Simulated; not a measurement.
# Db⁺ in [Rn] 5f14 6d2 7s2: an all-electron calculation

Wanted: eigenvalues, radial structure and energy terms of the dubnium ion Db+.

The numbers are computed with a radial shooting solver on a logarithmic mesh, Libxc functionals (scalar-relativistic Kohn-Sham, exchange-only B88, spin-polarised, spherical densities, finite nucleus; open shells are filled with parallel spins first), except any that are marked as measured or tabulated.

### 1 The atom as given

- element: dubnium (Z = 105)
- charge: +1
- electrons: 104
- configuration: [Rn] 5f14 6d2 7s2
- nuclear rms radius: 5.9599 fm

Outer shells as boxes (Hund's rule):

Db⁺
```
[Rn] core
5f [↑↓][↑↓][↑↓][↑↓][↑↓][↑↓][↑↓]
6d [↑ ][↑ ][  ][  ][  ]
7s [↑↓]
```

In the logs a row gives level, spin channel, occupation and eigenvalue; Etot, Ekin, Encl (electron-nucleus), Eh (Hartree) and Exc are energies, all in hartree; err is the last residual, it the number of iterations.

### 2 The calculation

The run's settings:

```text
Z 105
configuration [Rn] 5f14 6d2 7s2
relativity scalar-relativistic
functional b88,
spin polarised
nucleus finite rms 5.9599 fm
c 137.035999084
```

Launch:

```sh
$ python run_ks.py task.json out
```

All runs below come from this command, one after another.

The program printed:

```text
1s      1   1.0000       -5940.46110935
2s      1   1.0000       -1172.65080260
2p      1   3.0000        -919.21680163
3s      1   1.0000        -308.41557947
3p      1   3.0000        -240.05175448
3d      1   5.0000        -192.62189190
4s      1   1.0000         -84.75410040
4p      1   3.0000         -62.56051805
4d      1   5.0000         -44.48553059
4f      1   7.0000         -26.80885051
5s      1   1.0000         -20.51843591
5p      1   3.0000         -13.28464641
5d      1   5.0000          -6.93391927
5f      1   7.0000          -1.14153294
6s      1   1.0000          -3.36494399
6p      1   3.0000          -1.64825709
6d      1   2.0000          -0.38001132
7s      1   1.0000          -0.48326723
1s      2   1.0000       -5940.46121334
2s      2   1.0000       -1172.64947762
2p      2   3.0000        -919.21562938
3s      2   1.0000        -308.41539006
3p      2   3.0000        -240.05156403
3d      2   5.0000        -192.62120746
4s      2   1.0000         -84.75317715
4p      2   3.0000         -62.55967226
4d      2   5.0000         -44.48450251
4f      2   7.0000         -26.80795016
5s      2   1.0000         -20.51620943
5p      2   3.0000         -13.28287600
5d      2   5.0000          -6.93214519
5f      2   7.0000          -1.13296798
6s      2   1.0000          -3.34872600
6p      2   3.0000          -1.61360409
6d      2   0.0000          -0.32768818
7s      2   1.0000          -0.43467129
Etot -39443.67931303839
Ekin 49652.640670314446
Encl -102812.25498537689
Eh 14314.572866847033
Exc -598.6378648229826
err 1.0785566606519162e-08
it 15
```

Residual by iteration: 2.1e+01, 1.1e+01, 2.0e+00, 2.1e-01, 2.6e-01, 5.2e-03, 8.4e-04, 8.3e-04, 3.8e-04, 9.6e-05, 2.7e-05, 1.3e-06, 2.4e-08, 1.1e-08, 1.1e-08.

### 3 Orbitals and density

From the orbitals of this run (lengths in bohr):

```csv
level,occupation,energy (eV),<r>,outermost maximum (interpolated),90 % within,nodes
1s down,1,-161648,0.01105,0.00621,0.0208,0
1s up,1,-161648,0.01105,0.00621,0.0208,0
2s up,1,-31909,0.04635,0.0388,0.0730,1
2s down,1,-31909,0.04635,0.0388,0.0730,1
2p up,3,-25013,0.04520,0.0348,0.0743,0
2p down,3,-25013,0.04520,0.0348,0.0743,0
3s up,1,-8392.4,0.1202,0.111,0.177,2
3s down,1,-8392.4,0.1202,0.111,0.177,2
3p up,3,-6532.1,0.1279,0.118,0.192,1
3p down,3,-6532.1,0.1279,0.118,0.192,1
3d up,5,-5241.5,0.1173,0.0969,0.181,0
3d down,5,-5241.5,0.1173,0.0969,0.181,0
4s up,1,-2306.3,0.2572,0.246,0.368,3
4s down,1,-2306.3,0.2572,0.246,0.368,3
4p up,3,-1702.4,0.2835,0.270,0.408,2
4p down,3,-1702.3,0.2835,0.270,0.408,2
4d up,5,-1210.5,0.2927,0.273,0.431,1
4d down,5,-1210.5,0.2927,0.273,0.431,1
4f up,7,-729.51,0.2806,0.232,0.428,0
4f down,7,-729.48,0.2806,0.232,0.428,0
5s up,1,-558.34,0.5154,0.496,0.725,4
5s down,1,-558.27,0.5154,0.496,0.725,4
5p up,3,-361.49,0.5894,0.560,0.836,3
5p down,3,-361.45,0.5894,0.560,0.836,3
5d up,5,-188.68,0.6747,0.621,0.977,2
5d down,5,-188.63,0.6745,0.621,0.976,2
6s up,1,-91.565,1.112,1.02,1.58,5
6s down,1,-91.123,1.108,1.02,1.57,5
6p up,3,-44.851,1.414,1.25,2.04,4
6p down,3,-43.908,1.404,1.25,2.03,4
5f up,7,-31.063,0.9014,0.722,1.41,1
5f down,7,-30.830,0.8960,0.722,1.39,1
7s up,1,-13.150,2.898,2.54,4.19,6
7s down,1,-11.828,2.978,2.57,4.34,6
6d up,2,-10.341,2.301,1.80,3.55,3
6d down,0,-8.917,2.348,1.78,3.68,3
```

The radial density on a logarithmic grid:

```csv
r (bohr),4πr²ρ (e/bohr)
0.000560,23.58
0.000897,40.80
0.00144,67.09
0.00231,102.4
0.00370,139.2
0.00593,159.6
0.00950,148.8
0.0152,138.1
0.0244,185.3
0.0392,210.7
0.0628,170.5
0.101,212.4
0.161,141.9
0.259,156.7
0.415,64.16
0.665,55.16
1.07,23.49
1.71,6.998
2.74,1.819
4.39,0.3144
```

Electron localisation function: r (bohr), ELF and a bar.

```
 0.000477  1.00 ##############################
 0.000765  1.00 ##############################
  0.00123  1.00 ##############################
  0.00196  1.00 ##############################
  0.00315  1.00 ##############################
  0.00505  0.98 #############################
  0.00810  0.84 #########################
   0.0130  0.39 ############
   0.0208  0.48 ##############
   0.0334  0.75 #######################
   0.0535  0.41 ############
   0.0858  0.60 ##################
    0.137  0.48 ##############
    0.220  0.62 ##################
    0.353  0.42 #############
    0.567  0.62 ###################
    0.908  0.48 ##############
     1.46  0.48 ##############
     2.33  0.28 ########
     3.74  0.46 ##############
     6.00  0.05 ##
```

Radial Coulomb (F) and exchange (G) integrals, eV:

```csv
integral,shells,value
F0,"6d, 6d",10.730
F2,"6d, 6d",5.578
F4,"6d, 6d",3.666
F0,"6d, 7s",9.272
G2,"6d, 7s",3.702
F0,"6d, 5f",13.669
F2,"6d, 5f",3.791
F4,"6d, 5f",1.859
G1,"6d, 5f",1.620
G3,"6d, 5f",1.300
```

X-ray form factor f at sin θ/λ (1/Å): 0.05: 102.71, 0.15: 94.83, 0.25: 85.14, 0.4: 71.66, 0.6: 57.80, 1: 41.33, 1.5: 29.99.

### 4 What came out

| quantity | value |
| --- | --- |
| total energy | -39443.6793 hartree |
| exchange-correlation share of it | 1.52 % |
| −T/E | 1.2588 |
| highest occupied level | 6d up, -10.341 eV |
| most extended occupied level | 7s down, <r> = 2.98 bohr |
| radius at density 0.001 e/bohr³ | 4.54 bohr |
| maxima of the radial density | 5 |
| ionisation energy, NIST | 14 (theory) eV |

What this shows: The radial density shows 5 maxima for 7 occupied principal shells; where shells overlap, one shows as a shoulder or not at all. −T/E is 1.259: with relativity the kinetic term as defined here no longer equals −E. Minus the highest eigenvalue, 10.341 eV, is 74 % of the tabulated ionisation energy (14 eV); the potential of a semilocal functional falls off too fast, so its top eigenvalue is too shallow. Open shells are spherical and high-spin; term and fine-structure splittings are not resolved. Spin-orbit splitting is averaged out at the scalar-relativistic level.

Cost: the run behind this took 0.5 s of wall time on one thread (processor not recorded).
